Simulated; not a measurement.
Input of a run:

The input input.yaml:

```yaml
crystal:
  lattice:
    - [-1.4326789489, 1.4326789489, 5.767675]
    - [1.4326789489, -1.4326789489, 5.767675]
    - [1.4326789489, 1.4326789489, -5.767675]
  atoms:
    - { symbol: Cr, position: [0.35276, 0.349707, -0.003165], spin: 3.0 }
    - { symbol: Cr, position: [0.66923, 0.664201, 0.016876], spin: 3.0 }
    - { symbol: Cr, position: [-0.017178, -0.002465, -0.020354], spin: 3.0 }
    - { symbol: "N", position: [0.158202, 0.189415, 0.010002] }
    - { symbol: "N", position: [0.8259, 0.823537, -0.013737] }
hamiltonian:
  xc: pbe
  pseudopotentials: { kind: paw }
magnetization:
  spin_polarized: true
kpoints:
  mp_grid: { grid: [13, 13, 13] }
scf:
  occupations: { method: fermi_dirac, width: 0.05 }
output:
  forces: true
  stress: true
  eigenvalues: true
```

Potentials or basis: built-in PAW.

The run is started by

```bash
$ dft run input.yaml --threads 2 --pin off --max-ram 5120MiB --backend cpu --events-out ev --progress --plain --runs-dir out
```

Estimate the largest force.

0.661 eV/Å.

What does it give for the net moment?

1.65 μB per cell.

What does it give for the absolute moment?

5.59 μB per cell.

Stress tensor (GPa, compression positive):
```
-0.83 -0.39  0.62
-0.39 -0.87  0.20
 0.62  0.20 -0.58
```

Caveat: the pressure holds a Pulay correction of +0.5 GPa for the finite cutoff; only a ferromagnetic start was run, and an antiferromagnetic order may lie lower in energy; the starting moments weren't kept.

Run time: the PBE single point behind this (5 atoms in its input) took 4.6 min of wall time on 2 threads of AMD EPYC 7B13 (Zen 3), with a peak memory of 2.8 GiB. The host was shared, and the program was a development build.
